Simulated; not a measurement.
# GaC (quartet): wave-function methods side by side at distance C1–Ga2 = 2.490 Å, cc-pVDZ

Aim: climb from Hartree-Fock through coupled cluster and multireference methods for GaC (quartet) at one geometry and basis, and see what each rung misses.

Program: an electronic-structure code, Gaussian basis. Level of theory: cc-pVDZ, core rule «outside noble gas», up to 15 orbitals frozen. These are calculated values, not measurements.

The runs, in order: UHF; CCSD(T) on ROHF; CCSD(T) on UHF; BCCD(T) on ROHF; CISD; CCSDT(Q) on ROHF; CCSDT(Q) on UHF; CASSCF and MRCISD+Q, 5 electrons in 5 orbitals; CASSCF and NEVPT2, 5 electrons in 5 orbitals; CASSCF and MRCISD+Q, 7 electrons in 8 orbitals; CASSCF and NEVPT2, 7 electrons in 8 orbitals; Full CI.

21 further runs of the same task are left out: 2 for a known fault of the program, 15 that didn't finish, 4 set aside as unsound or not needed.

### 1 What is computed

The geometry derives from a PBE0/def2-TZVP stationary point (not a proven minimum). One bond is set to the value named and the two fragments are kept rigid. No spin-orbit coupling is included. The filled d shell of Ga may be among the frozen orbitals whatever the setting's name suggests; the logs give the count.

2 atoms, charge 0, spin multiplicity 4.

Atoms are counted from 1 here; the program's logs count them from 0.

No contacts short enough for the rule that draws bonds.

Geometry (Å):

```xyz
2
charge 0, multiplicity 4
C     0.0000    0.0000    0.0000
Ga    0.0000    0.0000    2.4900
```

In the tables R marks a restricted open-shell determinant and U an unrestricted one; 'pair' is the active space of 5 electrons in 5 orbitals; 'valence' is the active space of 7 electrons in 8 orbitals; energies count from the table's Hartree-Fock row.

### 2 UHF

in.yaml reads:

```yaml
crystal:
  periodic: [false, false, false]
  atoms:
    - {symbol: C, position_ang: [0.000000, 0.000000, 0.000000]}
    - {symbol: Ga, position_ang: [0.000000, 0.000000, 2.490000]}
basis:
  gaussian: {orbitals: cc-pVDZ}
magnetization: {spin_polarized: true, initial_magnetization: 3}
hamiltonian: {xc: hf}
output: {orbitals: {seedname: orbitals}}
```

Command:

```bash
$ dft run in.yaml --threads 1 --pin off --events-out ev --progress --plain --max-ram 2393MiB
```

Standard output:

```text
Functional definition: HF
  name "HF"
  cite "Fock, Z. Phys. 61, 126 (1930) doi:10.1007/BF01340294"
  parent pbe
  exchange = exact_x
  correlation = 0
457 factors; integrals over basis functions are off by at most 6.2e-4 eV
mean field evaluation 1: about -53358.5567 eV, gradient 1.0e1 eV
mean field evaluation 2: about -53358.5578 eV, gradient 1.0e1 eV
mean field evaluation 4: about -53359.7116 eV, gradient 1.5e0 eV
mean field evaluation 8: about -53359.7984 eV, gradient 1.0e-1 eV
mean field evaluation 16: about -53359.5175 eV, gradient 1.6e0 eV
mean field evaluation 32: about -53354.1762 eV, gradient 3.6e0 eV
mean field evaluation 64: about -53356.1525 eV, gradient 2.4e0 eV
mean field -53359.79868802 eV, -1960.9364332142 hartree, gradient 1.1e-5 eV, S^2 3.761747; 4 other end points of the search recorded, 0 dependent functions left out
reference -53359.79868802 eV, -1960.9364332142 hartree; 20, 17 occupied and 21, 24 virtual orbitals, 457 factors
Total energy: -53359.79868802 eV, -1960.9364332142 hartree
```

Run time: 0.81 s. Hardware: 1 thread of Arm Neoverse V2, shared host.

From the report: ⟨S²⟩ of the determinant 3.762 (pure quartet: 3.75).

### 3 CCSD(T) on ROHF

in.yaml reads:

```yaml
crystal:
  periodic: [false, false, false]
  atoms:
    - {symbol: C, position_ang: [0.000000, 0.000000, 0.000000]}
    - {symbol: Ga, position_ang: [0.000000, 0.000000, 2.490000]}
basis:
  gaussian: {orbitals: cc-pVDZ}
magnetization: {spin_polarized: false, initial_magnetization: 3}
correlation: {method: ccsd_t, electrons: outside_noble_gas}
```

Same command.

Standard output:

```text
Functional definition: HF
  name "HF"
  cite "Fock, Z. Phys. 61, 126 (1930) doi:10.1007/BF01340294"
  parent pbe
  exchange = exact_x
  correlation = 0
457 factors; integrals over basis functions are off by at most 6.2e-4 eV
mean field evaluation 1: about -53358.7793 eV, gradient 7.9e0 eV
mean field evaluation 2: about -53358.7806 eV, gradient 7.9e0 eV
mean field evaluation 4: about -53359.5737 eV, gradient 3.7e0 eV
mean field evaluation 8: about -53359.7361 eV, gradient 1.8e-1 eV
mean field evaluation 16: about -53359.5720 eV, gradient 3.7e0 eV
mean field evaluation 32: about -53357.7444 eV, gradient 1.1e0 eV
mean field evaluation 64: about -53357.5788 eV, gradient 3.4e-3 eV
mean field evaluation 96: about -53355.9680 eV, gradient 2.8e-3 eV
mean field evaluation 128: about -53357.5928 eV, gradient 4.1e-2 eV
mean field evaluation 160: about -53359.5721 eV, gradient 2.4e0 eV
mean field evaluation 192: about -53357.5928 eV, gradient 1.1e-3 eV
mean field evaluation 224: about -53356.7929 eV, gradient 7.0e0 eV
mean field -53359.73698139 eV, -1960.9341655375 hartree, gradient 2.5e-6 eV, S^2 3.750000; 5 other end points of the search recorded, 0 dependent functions left out
mean field evaluation 256: about -53359.7987 eV, gradient 6.4e-4 eV
determinant -53359.73698139 eV, -1960.9341655375 hartree, with singles and doubles -53363.46839558 eV, -1961.0712924795 hartree
determinant -53357.59279901 eV, -1960.8553682881 hartree, with singles and doubles -53361.21243549 eV, -1960.9883874754 hartree
determinant -53357.57878329 eV, -1960.8548532199 hartree, with singles and doubles -53361.15778322 eV, -1960.9863790413 hartree
determinant -53356.77196074 eV, -1960.8252030381 hartree, with singles and doubles -53360.83351855 eV, -1960.9744625346 hartree
15 core orbitals not correlated: weight in the atoms' cores, before any rotation towards them, 0.999 or more for the frozen orbitals, at most 0.000 for the correlated occupied ones
reference -53359.73698139 eV, -1960.9341655375 hartree; 5, 2 occupied and 21, 24 virtual orbitals, 457 factors
second order -2.84927882 eV of doubles, -0.03151393 eV of singles
cycle   1  -3.73127952 eV  change    1.3e-4 eV  update   2.0e-3
cycle   2  -3.73154898 eV  change   -2.7e-4 eV  update   1.5e-3
cycle   3  -3.73176173 eV  change   -2.1e-4 eV  update   8.5e-4
cycle   4  -3.73224684 eV  change   -4.9e-4 eV  update   4.3e-4
cycle   5  -3.73266316 eV  change   -4.2e-4 eV  update   1.2e-4
cycle   6  -3.73288178 eV  change   -2.2e-4 eV  update   6.9e-5
cycle   7  -3.73288780 eV  change   -6.0e-6 eV  update   2.4e-5
cycle   8  -3.73287501 eV  change    1.3e-5 eV  update   7.1e-6
cycle   9  -3.73287385 eV  change    1.2e-6 eV  update   2.3e-6
perturbative correction -0.13092300 eV, -0.0048113316 hartree
Total energy: -53363.60077825 eV, -1961.0761574529 hartree
```

Wall time 1.8 s (1 thread of Arm Neoverse V2, shared host).

From the report: correlation -3.8638 eV; T1 0.045; largest double amplitude 0.07.

### 4 CCSD(T) on UHF

in.yaml: that of step 3 with these lines changed.

```diff
@@ -7,3 +7,3 @@
   gaussian: {orbitals: cc-pVDZ}
-magnetization: {spin_polarized: false, initial_magnetization: 3}
+magnetization: {spin_polarized: true, initial_magnetization: 3}
 correlation: {method: ccsd_t, electrons: outside_noble_gas}
```

Same command.

Standard output:

```text
Functional definition: HF
  name "HF"
  cite "Fock, Z. Phys. 61, 126 (1930) doi:10.1007/BF01340294"
  parent pbe
  exchange = exact_x
  correlation = 0
457 factors; integrals over basis functions are off by at most 6.2e-4 eV
mean field evaluation 1: about -53358.5567 eV, gradient 1.0e1 eV
mean field evaluation 2: about -53358.5578 eV, gradient 1.0e1 eV
mean field evaluation 4: about -53359.7116 eV, gradient 1.5e0 eV
mean field evaluation 8: about -53359.7984 eV, gradient 1.0e-1 eV
mean field evaluation 16: about -53359.7657 eV, gradient 7.7e-1 eV
mean field evaluation 32: about -53355.1674 eV, gradient 3.7e-1 eV
mean field evaluation 64: about -53354.4968 eV, gradient 2.0e0 eV
mean field evaluation 96: about -53357.7859 eV, gradient 2.9e-1 eV
mean field evaluation 128: about -53353.8765 eV, gradient 1.1e-1 eV
mean field evaluation 160: about -53354.4182 eV, gradient 6.1e0 eV
mean field evaluation 192: about -53357.7046 eV, gradient 2.7e0 eV
mean field evaluation 224: about -53356.9597 eV, gradient 6.7e0 eV
mean field evaluation 256: about -53354.8363 eV, gradient 5.8e0 eV
mean field -53359.79868802 eV, -1960.9364332142 hartree, gradient 2.2e-6 eV, S^2 3.761747; 7 other end points of the search recorded, 0 dependent functions left out
determinant -53359.79868802 eV, -1960.9364332142 hartree, with singles and doubles -53363.47297658 eV, -1961.0714608281 hartree
determinant -53357.81903982 eV, -1960.8636824848 hartree, with singles and doubles -53361.16673322 eV, -1960.9867079480 hartree
determinant -53357.80162039 eV, -1960.8630423322 hartree, with singles and doubles -53361.21894543 eV, -1960.9886267113 hartree
determinant -53355.13245432 eV, -1960.7649522884 hartree, with singles and doubles -53358.15080838 eV, -1960.8758747544 hartree
15 core orbitals not correlated: weight in the atoms' cores, before any rotation towards them, 0.999 or more for the frozen orbitals, at most 0.000 for the correlated occupied ones
reference -53359.79868802 eV, -1960.9364332142 hartree; 5, 2 occupied and 21, 24 virtual orbitals, 457 factors
second order -2.81742785 eV of doubles, -0.00000000 eV of singles
cycle   1  -3.67402667 eV  change    2.6e-4 eV  update   2.0e-3
cycle   2  -3.67421659 eV  change   -1.9e-4 eV  update   1.4e-3
cycle   3  -3.67438935 eV  change   -1.7e-4 eV  update   7.9e-4
cycle   4  -3.67482353 eV  change   -4.3e-4 eV  update   4.3e-4
cycle   5  -3.67527104 eV  change   -4.5e-4 eV  update   1.3e-4
cycle   6  -3.67550289 eV  change   -2.3e-4 eV  update   6.7e-5
cycle   7  -3.67552409 eV  change   -2.1e-5 eV  update   2.2e-5
cycle   8  -3.67551210 eV  change    1.2e-5 eV  update   8.3e-6
cycle   9  -3.67550967 eV  change    2.4e-6 eV  update   2.5e-6
perturbative correction -0.12797905 eV, -0.0047031432 hartree
Total energy: -53363.60217673 eV, -1961.0762088463 hartree
```

Wall time 2 s (1 thread of Arm Neoverse V2, shared host).

From the report: ⟨S²⟩ of the determinant 3.762 (pure quartet: 3.75); correlation -3.8035 eV; T1 0.044; largest double amplitude 0.07.

### 5 BCCD(T) on ROHF

in.yaml reads:

```yaml
crystal:
  periodic: [false, false, false]
  atoms:
    - {symbol: C, position_ang: [0.000000, 0.000000, 0.000000]}
    - {symbol: Ga, position_ang: [0.000000, 0.000000, 2.490000]}
basis:
  gaussian: {orbitals: cc-pVDZ}
magnetization: {spin_polarized: false, initial_magnetization: 3}
correlation: {method: bccd_t, electrons: outside_noble_gas}
```

The command is unchanged.

Standard output:

```text
Functional definition: HF
  name "HF"
  cite "Fock, Z. Phys. 61, 126 (1930) doi:10.1007/BF01340294"
  parent pbe
  exchange = exact_x
  correlation = 0
457 factors; integrals over basis functions are off by at most 6.2e-4 eV
mean field evaluation 1: about -53358.7793 eV, gradient 7.9e0 eV
mean field evaluation 2: about -53358.7806 eV, gradient 7.9e0 eV
mean field evaluation 4: about -53359.5737 eV, gradient 3.7e0 eV
mean field evaluation 8: about -53359.7361 eV, gradient 1.8e-1 eV
mean field evaluation 16: about -53359.5720 eV, gradient 3.7e0 eV
mean field evaluation 32: about -53357.7444 eV, gradient 1.1e0 eV
mean field evaluation 64: about -53357.5788 eV, gradient 3.4e-3 eV
mean field evaluation 96: about -53355.9680 eV, gradient 2.8e-3 eV
mean field evaluation 128: about -53357.5928 eV, gradient 4.1e-2 eV
mean field evaluation 160: about -53359.5721 eV, gradient 2.4e0 eV
mean field evaluation 192: about -53357.5928 eV, gradient 1.1e-3 eV
mean field evaluation 224: about -53356.7929 eV, gradient 7.0e0 eV
mean field -53359.73698139 eV, -1960.9341655375 hartree, gradient 2.5e-6 eV, S^2 3.750000; 5 other end points of the search recorded, 0 dependent functions left out
mean field evaluation 256: about -53359.7987 eV, gradient 6.4e-4 eV
determinant -53359.73698139 eV, -1960.9341655375 hartree, with singles and doubles -53363.46839558 eV, -1961.0712924795 hartree
determinant -53357.59279901 eV, -1960.8553682881 hartree, with singles and doubles -53361.21243549 eV, -1960.9883874754 hartree
determinant -53357.57878329 eV, -1960.8548532199 hartree, with singles and doubles -53361.15778322 eV, -1960.9863790413 hartree
determinant -53356.77196074 eV, -1960.8252030381 hartree, with singles and doubles -53360.83351855 eV, -1960.9744625346 hartree
15 core orbitals not correlated: weight in the atoms' cores, before any rotation towards them, 0.999 or more for the frozen orbitals, at most 0.000 for the correlated occupied ones
reference -53359.73698139 eV, -1960.9341655375 hartree; 5, 2 occupied and 21, 24 virtual orbitals, 457 factors
second order -2.84927882 eV of doubles, -0.03151393 eV of singles
cycle   1  -3.71895618 eV  change    1.2e-2 eV  update   1.7e-2
cycle   2  -3.71760687 eV  change    1.3e-3 eV  update   4.5e-3
cycle   3  -3.71393129 eV  change    3.7e-3 eV  update   3.0e-3
cycle   4  -3.71319603 eV  change    7.4e-4 eV  update   1.5e-3
cycle   5  -3.71363680 eV  change   -4.4e-4 eV  update   8.6e-4
cycle   6  -3.71356598 eV  change    7.1e-5 eV  update   5.3e-4
cycle   7  -3.71352354 eV  change    4.2e-5 eV  update   2.0e-4
cycle   8  -3.71347244 eV  change    5.1e-5 eV  update   7.1e-5
cycle   9  -3.71344419 eV  change    2.8e-5 eV  update   3.0e-5
cycle  10  -3.71343756 eV  change    6.6e-6 eV  update   1.5e-5
cycle  11  -3.71343885 eV  change   -1.3e-6 eV  update   7.4e-6
perturbative correction -0.14854709 eV, -0.0054590047 hartree
Total energy: -53363.59896733 eV, -1961.0760909028 hartree
```

Run time: 1.9 s. Hardware: 1 thread of Arm Neoverse V2, shared host.

From the report: correlation -3.8620 eV; largest double amplitude 0.07.

### 6 CISD

in.yaml: that of step 5 with these lines changed.

```diff
@@ -8,2 +8,2 @@
 magnetization: {spin_polarized: false, initial_magnetization: 3}
-correlation: {method: bccd_t, electrons: outside_noble_gas}
+correlation: {active_space: {ras: {orbitals: [2, 3, 21], electrons: 7, max_holes: 2, max_particles: 2}, fixed_orbitals: true}}
```

Launched as before.

Standard output:

```text
Functional definition: HF
  name "HF"
  cite "Fock, Z. Phys. 61, 126 (1930) doi:10.1007/BF01340294"
  parent pbe
  exchange = exact_x
  correlation = 0
457 factors; integrals over basis functions are off by at most 6.2e-4 eV
mean field evaluation 1: about -53358.7793 eV, gradient 7.9e0 eV
mean field evaluation 2: about -53358.7806 eV, gradient 7.9e0 eV
mean field evaluation 4: about -53359.5737 eV, gradient 3.7e0 eV
mean field evaluation 8: about -53359.7361 eV, gradient 1.8e-1 eV
mean field evaluation 16: about -53357.5926 eV, gradient 2.9e-1 eV
mean field evaluation 32: about -53357.5928 eV, gradient 2.6e-6 eV
mean field -53359.73698139 eV, -1960.9341655375 hartree, gradient 2.5e-6 eV, S^2 3.750000; 3 other end points of the search recorded, 0 dependent functions left out
reference -53359.73698139 eV, -1960.9341655375 hartree; 20, 17 occupied and 21, 24 virtual orbitals, 457 factors
state -53363.32048760 eV, -1961.0658569617 hartree
Total energy: -53363.32048760 eV, -1961.0658569617 hartree
```

Wall time 1.3 s (1 thread of Arm Neoverse V2, shared host).

From the report: 6,478 determinants.

### 7 CCSDT(Q) on ROHF

in.yaml: that of step 6 with these lines changed.

```diff
@@ -8,2 +8,2 @@
 magnetization: {spin_polarized: false, initial_magnetization: 3}
-correlation: {active_space: {ras: {orbitals: [2, 3, 21], electrons: 7, max_holes: 2, max_particles: 2}, fixed_orbitals: true}}
+correlation: {method: ccsdt_q, electrons: outside_noble_gas}
```

Same command.

Standard output:

```text
Functional definition: HF
  name "HF"
  cite "Fock, Z. Phys. 61, 126 (1930) doi:10.1007/BF01340294"
  parent pbe
  exchange = exact_x
  correlation = 0
773 factors; integrals over basis functions are off by at most 8.4e-8 eV
mean field evaluation 1: about -53358.7789 eV, gradient 7.9e0 eV
mean field evaluation 2: about -53358.7805 eV, gradient 7.9e0 eV
mean field evaluation 4: about -53359.5736 eV, gradient 3.7e0 eV
mean field evaluation 8: about -53359.7361 eV, gradient 1.8e-1 eV
mean field evaluation 16: about -53359.5716 eV, gradient 3.7e0 eV
mean field evaluation 32: about -53357.7445 eV, gradient 1.1e0 eV
mean field evaluation 64: about -53357.5788 eV, gradient 5.9e-3 eV
mean field evaluation 96: about -53355.9681 eV, gradient 1.2e-2 eV
mean field evaluation 128: about -53357.5934 eV, gradient 1.3e-1 eV
mean field evaluation 160: about -53357.5928 eV, gradient 1.7e-6 eV
mean field evaluation 192: about -53357.5928 eV, gradient 5.0e-3 eV
mean field evaluation 224: about -53358.0807 eV, gradient 3.1e0 eV
mean field evaluation 256: about -53357.5788 eV, gradient 6.0e-4 eV
mean field -53359.73701908 eV, -1960.9341669225 hartree, gradient 3.3e-6 eV, S^2 3.750000; 5 other end points of the search recorded, 0 dependent functions left out
mean field evaluation 288: about -53355.9531 eV, gradient 2.7e0 eV
determinant -53359.73701908 eV, -1960.9341669225 hartree, with singles and doubles -53363.46843616 eV, -1961.0712939708 hartree
determinant -53357.59284922 eV, -1960.8553701334 hartree, with singles and doubles -53361.21249474 eV, -1960.9883896529 hartree
determinant -53357.57883058 eV, -1960.8548549578 hartree, with singles and doubles -53361.15783722 eV, -1960.9863810259 hartree
determinant -53356.77199986 eV, -1960.8252044758 hartree, with singles and doubles -53360.83356883 eV, -1960.9744643824 hartree
15 core orbitals not correlated: weight in the atoms' cores, before any rotation towards them, 0.999 or more for the frozen orbitals, at most 0.000 for the correlated occupied ones
reference -53359.73701908 eV, -1960.9341669225 hartree; 5, 2 occupied and 21, 24 virtual orbitals, 773 factors
second order -2.84927984 eV of doubles, -0.03151348 eV of singles
cycle   1  -3.42774684 eV  change   -5.5e-1 eV  update   9.0e-2
cycle   2  -3.69201012 eV  change   -2.6e-1 eV  update   4.7e-2
cycle   3  -3.85277539 eV  change   -1.6e-1 eV  update   3.8e-2
cycle   4  -3.88093621 eV  change   -2.8e-2 eV  update   2.0e-2
cycle   5  -3.89654598 eV  change   -1.6e-2 eV  update   1.3e-2
cycle   6  -3.90792133 eV  change   -1.1e-2 eV  update   6.6e-3
cycle   7  -3.90817840 eV  change   -2.6e-4 eV  update   3.1e-3
cycle   8  -3.90927467 eV  change   -1.1e-3 eV  update   1.8e-3
cycle   9  -3.91022701 eV  change   -9.5e-4 eV  update   7.7e-4
cycle  10  -3.90956097 eV  change    6.7e-4 eV  update   3.9e-4
cycle  11  -3.90964731 eV  change   -8.6e-5 eV  update   2.2e-4
cycle  12  -3.90973304 eV  change   -8.6e-5 eV  update   8.8e-5
cycle  13  -3.90978925 eV  change   -5.6e-5 eV  update   5.2e-5
cycle  14  -3.90984249 eV  change   -5.3e-5 eV  update   2.9e-5
cycle  15  -3.90984192 eV  change    5.7e-7 eV  update   1.5e-5
cycle  16  -3.90983542 eV  change    6.5e-6 eV  update   7.2e-6
cycle  17  -3.90983346 eV  change    2.0e-6 eV  update   3.6e-6
cycle  18  -3.90983357 eV  change   -1.1e-7 eV  update   2.2e-6
cycle  19  -3.90983579 eV  change   -2.2e-6 eV  update   1.3e-6
cycle  20  -3.90983706 eV  change   -1.3e-6 eV  update   9.5e-7
cycle  21  -3.90983759 eV  change   -5.3e-7 eV  update   5.1e-7
perturbative correction -0.01172601 eV, -0.0004309230 hartree
Total energy: -53363.65858269 eV, -1961.0782817268 hartree
```

It took 4.9 s on 1 thread of Arm Neoverse V2, shared host.

From the report: correlation -3.9216 eV; T1 0.053; largest double amplitude 0.08.

(Continued in part 2 of 2.)
